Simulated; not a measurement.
# SnO2: C on a O site

Aim: put C on a O site into a supercell of SnO2, relax it, and see where its spin, its levels and any extra charge sit.

Computed with an electronic-structure code (DFT PBE, scalar-relativistic, plane waves, PAW, unless a step's input says otherwise).

## (1) The starting structure

It takes space group P4_2/mnm (No. 136, tetragonal). The conventional cell has a = 4.738 Å, b = 4.738 Å, c = 3.186 Å, α = 90.00°, β = 90.00°, γ = 90.00°. Around Sn (site symmetry mmm) lie 6 O at 2.05 to 2.06 Å. O (site symmetry m2m) has 3 Sn at 2.05 to 2.06 Å as nearest neighbours.

Coordinates:

```xyz
48
Lattice="-4.7380 -4.7380 3.1865 -4.7380 4.7380 3.1865 -9.4760 0.0000 -6.3730" Properties=species:S:1:pos:R:3 pbc="T T T"
Sn    0.0000    0.0000    0.0000
Sn   -9.4760    0.0000   -3.1865
Sn   -4.7380    0.0000    3.1865
Sn   -9.4760    0.0000    0.0000
Sn   -9.4760    0.0000    3.1865
Sn  -14.2140    0.0000    0.0000
Sn   -4.7380    0.0000   -3.1865
Sn   -4.7380    0.0000    0.0000
Sn  -11.8450   -2.3690   -1.5932
Sn   -7.1070    2.3690   -1.5932
Sn  -11.8450    2.3690   -1.5932
Sn   -7.1070    2.3690    1.5933
Sn   -2.3690   -2.3690    1.5933
Sn   -7.1070   -2.3690   -1.5932
Sn   -7.1070   -2.3690    1.5933
Sn   -2.3690    2.3690    1.5933
O   -12.7590   -3.2830   -3.1865
O    -8.0210    1.4550   -3.1865
O   -12.7590    1.4550   -3.1865
O    -8.0210    1.4550    0.0000
O    -8.0210    1.4550    3.1865
O   -12.7590    1.4550    0.0000
O    -8.0210   -3.2830    0.0000
O    -3.2830    1.4550    0.0000
O   -13.3000   -0.9140   -1.5932
O   -13.3000   -0.9140    1.5933
O   -13.3000    3.8240   -1.5932
O    -8.5620    3.8240    1.5933
O    -3.8240   -0.9140    1.5933
O    -8.5620   -0.9140   -1.5932
O    -8.5620   -0.9140    1.5933
O    -8.5620   -0.9140    4.7797
O   -10.9310   -1.4550   -3.1865
O   -10.9310   -1.4550    0.0000
O   -15.6690   -1.4550    0.0000
O   -10.9310   -1.4550    3.1865
O    -6.1930    3.2830    3.1865
O   -10.9310    3.2830    0.0000
O    -6.1930   -1.4550    0.0000
O    -6.1930   -1.4550    3.1865
O   -10.3900   -3.8240   -1.5932
O    -5.6520    0.9140   -1.5932
O   -10.3900    0.9140   -1.5932
O    -5.6520    0.9140    1.5933
O   -15.1280    0.9140   -1.5932
O   -10.3900    0.9140    1.5933
O    -5.6520   -3.8240    1.5933
O   -10.3900    0.9140   -4.7797
```

The runs take a perfect supercell of 48 atoms; the defect goes to fractional position (0.770, 0.077, 0.923).

## (2) The perfect supercell

The input, input.yaml:

```yaml
crystal:
  lattice:
    - [-4.738, -4.738, 3.1865]
    - [-4.738, 4.738, 3.1865]
    - [-9.476, 0.0, -6.373]
  atoms:
    - { symbol: Sn, position: [0.0, 0.0, 0.0] }
    - { symbol: Sn, position: [0.25, 0.25, 0.75] }
    - { symbol: Sn, position: [0.5, 0.5, 0.0] }
    - { symbol: Sn, position: [0.5, 0.5, 0.5] }
    - { symbol: Sn, position: [0.75, 0.75, 0.25] }
    - { symbol: Sn, position: [0.75, 0.75, 0.75] }
    - { symbol: Sn, position: [0.0, 0.0, 0.5] }
    - { symbol: Sn, position: [0.25, 0.25, 0.25] }
    - { symbol: Sn, position: [0.75, 0.25, 0.75] }
    - { symbol: Sn, position: [0.0, 0.5, 0.5] }
    - { symbol: Sn, position: [0.25, 0.75, 0.75] }
    - { symbol: Sn, position: [0.25, 0.75, 0.25] }
    - { symbol: Sn, position: [0.5, 0.0, 0.0] }
    - { symbol: Sn, position: [0.5, 0.0, 0.5] }
    - { symbol: Sn, position: [0.75, 0.25, 0.25] }
    - { symbol: Sn, position: [0.0, 0.5, 0.0] }
    - { symbol: O, position: [0.769675, 0.076775, 0.923225] }
    - { symbol: O, position: [0.019675, 0.326775, 0.673225] }
    - { symbol: O, position: [0.269675, 0.576775, 0.923225] }
    - { symbol: O, position: [0.269675, 0.576775, 0.423225] }
    - { symbol: O, position: [0.519675, 0.826775, 0.173225] }
    - { symbol: O, position: [0.519675, 0.826775, 0.673225] }
    - { symbol: O, position: [0.769675, 0.076775, 0.423225] }
    - { symbol: O, position: [0.019675, 0.326775, 0.173225] }
    - { symbol: O, position: [0.673225, 0.480325, 0.826775] }
    - { symbol: O, position: [0.923225, 0.730325, 0.576775] }
    - { symbol: O, position: [0.173225, 0.980325, 0.826775] }
    - { symbol: O, position: [0.173225, 0.980325, 0.326775] }
    - { symbol: O, position: [0.423225, 0.230325, 0.076775] }
    - { symbol: O, position: [0.423225, 0.230325, 0.576775] }
    - { symbol: O, position: [0.673225, 0.480325, 0.326775] }
    - { symbol: O, position: [0.923225, 0.730325, 0.076775] }
    - { symbol: O, position: [0.480325, 0.173225, 0.826775] }
    - { symbol: O, position: [0.730325, 0.423225, 0.576775] }
    - { symbol: O, position: [0.980325, 0.673225, 0.826775] }
    - { symbol: O, position: [0.980325, 0.673225, 0.326775] }
    - { symbol: O, position: [0.230325, 0.923225, 0.076775] }
    - { symbol: O, position: [0.230325, 0.923225, 0.576775] }
    - { symbol: O, position: [0.480325, 0.173225, 0.326775] }
    - { symbol: O, position: [0.730325, 0.423225, 0.076775] }
    - { symbol: O, position: [0.826775, 0.019675, 0.673225] }
    - { symbol: O, position: [0.076775, 0.269675, 0.423225] }
    - { symbol: O, position: [0.326775, 0.519675, 0.673225] }
    - { symbol: O, position: [0.326775, 0.519675, 0.173225] }
    - { symbol: O, position: [0.576775, 0.769675, 0.923225] }
    - { symbol: O, position: [0.576775, 0.769675, 0.423225] }
    - { symbol: O, position: [0.826775, 0.019675, 0.173225] }
    - { symbol: O, position: [0.076775, 0.269675, 0.923225] }
basis:
  ecutwfc: 420
  fft_grid_basis: typed
kpoints:
  mp_grid: { grid: [2, 2, 1] }
hamiltonian:
  xc: pbe
  pseudopotentials: { kind: paw }
scf:
  occupations: { method: gaussian, width: 0.05 }
output:
  forces: true
  stress: false
  eigenvalues: true
  bader: false
  write_density: true
  volumetric_format: npy
```

The run is started by

```console
> dft run input.yaml --threads 4 --pin off --max-ram 10240MiB --backend cpu --events-out ev --progress --plain --runs-dir out
```

The program printed, shortened:

```text
Warning: RAYON_NUM_THREADS=4 ignored (pool sized by the plan → 4); use --threads N
[...]
Pseudopotentials: kind: paw
Pseudopotential: Sn, paw, valence charge 14, recommended cutoff 420 eV (normal), Sn.paw
Pseudopotential: O, paw, valence charge 6, recommended cutoff 420 eV (normal), O.paw
Functional definition: PBE
[...]
Crystal: 48 atoms, lattice volume = 572.261 Å³
Basis set: ecut = 420 eV, 11203 PW (Γ), exchange–correlation on 100×100×160 points (8 copies of the dense FFT grid, shifted against one another)
Bands: 256, of which v1, the nominal top of the filled ones, is band 208 counted from 1 (207 counted from 0)
Symmetry: 32 space group operations
[...]
SCF iter   7: F=-114542.571076 eV  HF=-114542.571076 eV  |F-HF|=1.94e-9  |Δ(HF+E_count)|=   1.87e-8  Δρ=8.57e-7  dr2=3.93e-9  ethr=2.40e-11  ⟨swp⟩=11.0  Hψ=3005  notcnv=0
[...]
SCF converged after 7 iterations
Free energy (F): -114542.571076 eV
[...]
E sigma→0 (E₀):  -114542.571076 eV
Fermi energy:    10.170742 eV
[...]
--- Forces (eV/Å), atoms counted from 1 ---
  atom   1  Sn    -0.00000000     0.00000000    -0.00000000
  atom   2  Sn    -0.00000000    -0.00000000    -0.00000000
  atom   3  Sn     0.00000000     0.00000000     0.00000000
  atom   4  Sn    -0.00000000     0.00000000     0.00000000
  atom   5  Sn     0.00000000    -0.00000000     0.00000000
  atom   6  Sn    -0.00000000    -0.00000000     0.00000000
  atom   7  Sn    -0.00000000    -0.00000000    -0.00000000
  atom   8  Sn    -0.00000000    -0.00000000    -0.00000000
[...]
--- Band table (eV) ---
[...]
```

Wall time 8.6 s (4 threads of Arm Neoverse V1, shared host); peak memory 2.2 GiB.

## (3) Relaxing the defect cell


The input, input.yaml:

```yaml
crystal:
  lattice:
    - [-4.738, -4.738, 3.1865]
    - [-4.738, 4.738, 3.1865]
    - [-9.476, 0.0, -6.373]
  atoms:
    - { symbol: Sn, position: [0.0059623994, 0.0004869869, 0.0008408151], spin: 0.5 }
    - { symbol: Sn, position: [0.25, 0.25, 0.75] }
    - { symbol: Sn, position: [0.5, 0.5, 0.0] }
    - { symbol: Sn, position: [0.5, 0.5, 0.5] }
    - { symbol: Sn, position: [0.75, 0.75, 0.25] }
    - { symbol: Sn, position: [0.75, 0.75, 0.75] }
    - { symbol: Sn, position: [0.0, 0.0, 0.5] }
    - { symbol: Sn, position: [0.25, 0.25, 0.25] }
    - { symbol: Sn, position: [0.7468123637, 0.2476642587, 0.7499419444], spin: 0.5 }
    - { symbol: Sn, position: [0.0, 0.5, 0.5] }
    - { symbol: Sn, position: [0.25, 0.75, 0.75] }
    - { symbol: Sn, position: [0.25, 0.75, 0.25] }
    - { symbol: Sn, position: [0.5056859974, 0.0066843167, -6.68405e-05], spin: 0.5 }
    - { symbol: Sn, position: [0.5, 0.0, 0.5] }
    - { symbol: Sn, position: [0.75, 0.25, 0.25] }
    - { symbol: Sn, position: [0.0, 0.5, 0.0] }
    - { symbol: C, position: [0.7683776737, 0.0666889702, 0.9213100061], spin: 0.5 }
    - { symbol: O, position: [0.0258471907, 0.3275667331, 0.6747782788] }
    - { symbol: O, position: [0.269675, 0.576775, 0.923225] }
    - { symbol: O, position: [0.269675, 0.576775, 0.423225] }
    - { symbol: O, position: [0.5224778462, 0.826000991, 0.1727783348] }
    - { symbol: O, position: [0.519675, 0.826775, 0.673225] }
    - { symbol: O, position: [0.769675, 0.076775, 0.423225] }
    - { symbol: O, position: [0.019675, 0.326775, 0.173225] }
    - { symbol: O, position: [0.6760248339, 0.483085981, 0.8250481272] }
    - { symbol: O, position: [0.923225, 0.730325, 0.576775] }
    - { symbol: O, position: [0.1737821219, 0.9794817999, 0.8259693623] }
    - { symbol: O, position: [0.173225, 0.980325, 0.326775] }
    - { symbol: O, position: [0.4213139691, 0.2311120256, 0.0772484231] }
    - { symbol: O, position: [0.423225, 0.230325, 0.576775] }
    - { symbol: O, position: [0.673225, 0.480325, 0.326775] }
    - { symbol: O, position: [0.9190341282, 0.7307236803, 0.0778570961] }
    - { symbol: O, position: [0.4764745795, 0.1671906586, 0.82839878] }
    - { symbol: O, position: [0.730325, 0.423225, 0.576775] }
    - { symbol: O, position: [0.980325, 0.673225, 0.826775] }
    - { symbol: O, position: [0.980325, 0.673225, 0.326775] }
    - { symbol: O, position: [0.230325, 0.923225, 0.076775] }
    - { symbol: O, position: [0.230325, 0.923225, 0.576775] }
    - { symbol: O, position: [0.480325, 0.173225, 0.326775] }
    - { symbol: O, position: [0.730325, 0.423225, 0.076775] }
    - { symbol: O, position: [0.8270561473, 0.0153477899, 0.6739856717] }
    - { symbol: O, position: [0.076775, 0.269675, 0.423225] }
    - { symbol: O, position: [0.326775, 0.519675, 0.673225] }
    - { symbol: O, position: [0.326775, 0.519675, 0.173225] }
    - { symbol: O, position: [0.5799144061, 0.7724234765, 0.922500693] }
    - { symbol: O, position: [0.576775, 0.769675, 0.423225] }
    - { symbol: O, position: [0.8257893635, 0.0184387796, 0.1749249428] }
    - { symbol: O, position: [0.0752528901, 0.2748761478, 0.9228543666] }
magnetization:
  spin_polarized: true
basis:
  ecutwfc: 420
  fft_grid_basis: typed
kpoints:
  mp_grid: { grid: [2, 2, 1] }
hamiltonian:
  xc: pbe
  pseudopotentials: { kind: paw }
scf:
  occupations: { method: gaussian, width: 0.05 }
output:
  forces: true
  stress: false
  eigenvalues: false
  bader: false
  write_density: false
  volumetric_format: npy
  populations: true
relax:
  adjacent_minimum: "off"
  max_steps: 30
  f_tol: 0.05
```

The run is started by

```console
> dft run input.yaml --threads 4 --pin off --max-ram 10240MiB --backend cpu --events-out ev --progress --plain --runs-dir out
```

The program printed:

```text
settings of this run that can trade accuracy for cost: output.eigenvalues: false. Do not mix this run's numbers with those of runs without the same settings; the input reference describes each key
Warning: RAYON_NUM_THREADS=4 ignored (pool sized by the plan → 4); use --threads N
Engine: dft, aarch64-unknown-linux-gnu
Pseudopotentials: kind: paw
Pseudopotential: Sn, paw, valence charge 14, recommended cutoff 420 eV (normal), Sn.paw
Pseudopotential: C, paw, valence charge 4, recommended cutoff 420 eV (normal), C.paw
Pseudopotential: O, paw, valence charge 6, recommended cutoff 420 eV (normal), O.paw
Functional definition: PBE
  parameter kappa = 0.804
  parameter beta = 0.06672455060314922
  exchange = pbe_x(kappa = kappa, mu = beta*pi^2/3)
  correlation = pbe_c(beta = beta)
Crystal: 48 atoms, lattice volume = 572.261 Å³
Basis set: ecut = 420 eV, 11203 PW (Γ), exchange–correlation on 100×100×160 points (8 copies of the dense FFT grid, shifted against one another)
Bands: 256, of which v1, the nominal top of the filled ones, is band 207 counted from 1 (206 counted from 0)
Symmetry: 1 space group operations
Space group: P1 (ITA 1), of the structure as read, at distance tolerance 8.3e-5 Å
Magnetic group: BNS 1.1 (UNI 1), of the structure as read, at distance tolerance 8.3e-5 Å
k-points: 4
Non-local potential: Sn, projectors of the file, l = 0: 2, l = 1: 2, l = 2: 2, l = 3: 2
Non-local potential: C, projectors of the file, l = 0: 2, l = 1: 2, l = 2: 1
Non-local potential: O, projectors of the file, l = 0: 2, l = 1: 2, l = 2: 1
PAW form: soft (Blöchl's): semilocal exchange-correlation on the pseudo side does not see the compensation charge
PAW one-centre angular grid: Sn, 590 points (default); XC on 64 Gauss nodes
PAW one-centre angular grid: C, 110 points (default); XC on 64 Gauss nodes
PAW one-centre angular grid: O, 110 points (default); XC on 64 Gauss nodes
Initial density: superposition of atomic densities (chi_scale 0.1, normalization cell, long waves kept (reshape's long-wave potential 0.39 eV rms))
Starting moments: Σ|m| = 2 μB on 4 of 48 sites
Initial wavefunctions: pseudopotential atomic-orbital guess
Functional: x = pbe(κ = 0.804, μ = 0.2195149727645171), c = pbe(β = 0.06672455060314922)
SCF iter   1: F=—  HF=-114232.986027 eV  |F-HF|=—  |Δ(HF+E_count)|=         —  Δρ=5.30e-2 (↑4.57e-2 ↓5.30e-2)  dr2=7.43e1  dr2_m=5.76e-1  M=0.036 μB ∫|m|=0.208 μB  β_m=0.30  ethr=3.10e-3  ⟨swp⟩=5.4  Hψ=7971  notcnv=0  defer=114
preconditioner: auto → Resta (q_TF=auto, 2.585 Å⁻¹)  ε∞=3.5  [insulator: Δε(μ)=0.110 eV  Ē_g=20.022 eV  σ=0.050 eV  W_gap=0.59  n_scr=150 (ndim 8)  ℏωp=31.6 eV  f_vac=0.000  D(μ)=16.57/eV (n_scr^D=122)  ε∞_Penn≈3.5]
spin=Collinear: Resta preconditioning applied to the charge; magnetization (m = ρ↑ − ρ↓) channel mixes plain (no charge-response kernel on spin).
SCF iter   2: F=—  HF=-114223.618375 eV  |F-HF|=—  |Δ(HF+E_count)|=    9.37e0  Δρ=3.31e-2 (↑3.04e-2 ↓3.31e-2)  dr2=1.49e1  dr2_m=2.80e-1  M=0.000 μB ∫|m|=0.180 μB  β_m=0.30  ethr=3.10e-3  ⟨swp⟩=2.8  Hψ=3184  notcnv=0  defer=344
SCF iter   3: F=—  HF=-114221.348171 eV  |F-HF|=—  |Δ(HF+E_count)|=    2.27e0  Δρ=2.25e-2 (↑2.04e-2 ↓2.25e-2)  dr2=6.02e0  dr2_m=1.39e-1  M=0.000 μB ∫|m|=0.185 μB  β_m=0.30  ethr=3.10e-3  ⟨swp⟩=2.0  Hψ=2323  notcnv=0  defer=346
SCF iter   4: F=—  HF=-114220.224475 eV  |F-HF|=—  |Δ(HF+E_count)|=    1.12e0  Δρ=9.67e-3 (↑8.63e-3 ↓9.67e-3)  dr2=8.35e-1  dr2_m=6.88e-2  M=0.000 μB ∫|m|=0.161 μB  β_m=0.30  ethr=1.46e-3  ⟨swp⟩=2.6  Hψ=3125  notcnv=0  defer=346
SCF iter   5: F=—  HF=-114220.153713 eV  |F-HF|=—  |Δ(HF+E_count)|=   7.08e-2  Δρ=3.64e-3 (↑3.64e-3 ↓2.82e-3)  dr2=9.59e-2  dr2_m=3.51e-2  M=0.000 μB ∫|m|=0.108 μB  β_m=0.30  ethr=2.02e-4  ⟨swp⟩=2.4  Hψ=3045  notcnv=0  defer=346
SCF iter   6: F=—  HF=-114220.162193 eV  |F-HF|=—  |Δ(HF+E_count)|=   8.48e-3  Δρ=2.45e-3 (↑2.45e-3 ↓2.04e-3)  dr2=2.60e-2  dr2_m=1.78e-2  M=0.000 μB ∫|m|=0.092 μB  β_m=0.30  ethr=2.32e-5  ⟨swp⟩=1.6  Hψ=2432  notcnv=0  defer=346
[... 135 lines left out ...]
    - { symbol: O, position: [0.26772346822064874, 0.5882768699175286, 0.9268079314930677] }
    - { symbol: O, position: [0.2676736730353405, 0.5834769847953007, 0.42718410087527353] }
    - { symbol: O, position: [0.5167419251766525, 0.8324592891270823, 0.17834444361458113] }
    - { symbol: O, position: [0.5190487816624728, 0.8316838317683254, 0.6751194589142356] }
    - { symbol: O, position: [0.7673400775959597, 0.08498706222819281, 0.4276914599920934] }
    - { symbol: O, position: [0.018569003555640465, 0.33297804538177095, 0.17634153337518443] }
    - { symbol: O, position: [0.6630514221971582, 0.4820465265409675, 0.8250254079405359] }
    - { symbol: O, position: [0.9163700341775673, 0.7310705963935853, 0.5728267896450263] }
    - { symbol: O, position: [0.1690698482646634, 0.9799957517904645, 0.8236023134251785] }
    - { symbol: O, position: [0.1660803173748762, 0.9819879558680666, 0.32380831780343766] }
    - { symbol: O, position: [0.414768145487483, 0.23510449082704382, 0.07401960132489058] }
    - { symbol: O, position: [0.41520944798178916, 0.2323378897822872, 0.5723286724379374] }
    - { symbol: O, position: [0.6655061158520631, 0.48155684964116224, 0.3235252350692525] }
    - { symbol: O, position: [0.9186313773775328, 0.728203889962997, 0.07629348606986192] }
    - { symbol: O, position: [0.47470808355183935, 0.16644231832165213, 0.8210093887370988] }
    - { symbol: O, position: [0.7310051282575798, 0.4177126612708337, 0.5715082737556857] }
    - { symbol: O, position: [0.9807925166705967, 0.6668727967510492, 0.8242876219225037] }
    - { symbol: O, position: [0.9826600474150352, 0.6653140561491172, 0.32359126600091614] }
    - { symbol: O, position: [0.23571064108986156, 0.9121996107240445, 0.0758331230029527] }
    - { symbol: O, position: [0.2312881003080675, 0.9168524926726593, 0.5736994382506628] }
    - { symbol: O, position: [0.48228496922584413, 0.16520707632120532, 0.32336807932904277] }
    - { symbol: O, position: [0.7336058338650782, 0.40888993482144853, 0.07169893233031155] }
    - { symbol: O, position: [0.8332281619094754, 0.015952777323914924, 0.6757263369833344] }
    - { symbol: O, position: [0.08318641763192869, 0.26764938747165345, 0.42608243914518] }
    - { symbol: O, position: [0.33322390171503236, 0.5190909107659617, 0.6754070657324575] }
    - { symbol: O, position: [0.3341857982096001, 0.518613932053589, 0.17748513196699356] }
    - { symbol: O, position: [0.5868393317308896, 0.7686795538395509, 0.9252550682965772] }
    - { symbol: O, position: [0.5834464686887085, 0.7678134910254816, 0.4265173516752716] }
    - { symbol: O, position: [0.8390854548160551, 0.014894324234031434, 0.18159659362245067] }
    - { symbol: O, position: [0.09184760192284774, 0.27019744874580714, 0.9267724720096948] }
--- Löwdin populations: 48 sites ---
  site symbol       q [e]    m [muB]
     0     Sn     12.3296     0.0002
     1     Sn     12.2512     0.0001
     2     Sn     12.2547     0.0004
     3     Sn     12.2447     0.0000
     4     Sn     12.2483    -0.0001
     5     Sn     12.2520     0.0002
     6     Sn     12.2482    -0.0002
     7     Sn     12.2489    -0.0002
     8     Sn     12.3337    -0.0013
     9     Sn     12.2433    -0.0001
    10     Sn     12.2502     0.0001
    11     Sn     12.2424     0.0000
    12     Sn     12.3372     0.0008
    13     Sn     12.2483     0.0001
    14     Sn     12.2514     0.0003
    15     Sn     12.2535    -0.0003
    16      C      4.5755     0.0020
    17      O      6.8157    -0.0007
    18      O      6.8104     0.0017
    19      O      6.8120    -0.0001
    20      O      6.8168     0.0001
    21      O      6.8092     0.0008
    22      O      6.8094    -0.0027
    23      O      6.8097    -0.0008
    24      O      6.8034     0.0281
    25      O      6.8103    -0.0017
    26      O      6.8042    -0.0174
    27      O      6.8104     0.0001
    28      O      6.8055    -0.0244
    29      O      6.8119    -0.0003
    30      O      6.8106     0.0001
    31      O      6.8054     0.0152
    32      O      6.8104    -0.0001
    33      O      6.8036     0.0004
    34      O      6.8113     0.0002
    35      O      6.8102     0.0001
    36      O      6.7975     0.0000
    37      O      6.8109     0.0001
    38      O      6.8100    -0.0004
    39      O      6.8056     0.0000
    40      O      6.8053    -0.0224
    41      O      6.8106    -0.0001
    42      O      6.8120     0.0005
    43      O      6.8099    -0.0011
    44      O      6.8052     0.0228
    45      O      6.8108    -0.0002
    46      O      6.8090    -0.0124
    47      O      6.8092     0.0124
  spilling = 0.005098 (of n_electrons = 414.000000)
settings of this run that can trade accuracy for cost: output.eigenvalues: false. Do not mix this run's numbers with those of runs without the same settings; the input reference describes each key
```

It took 6.3 min on 4 threads of Arm Neoverse V1, shared host; peak memory 3.1 GiB.

```tsv
step	energy from step 1 (eV)	largest force component (eV/Å)
1	0.000	3.602
2	-0.525	0.577
3	-0.544	0.269
4	-0.557	0.200
5	-0.573	0.079
6	-0.574	0.041
```

(Part 1 of 4 ends here.)
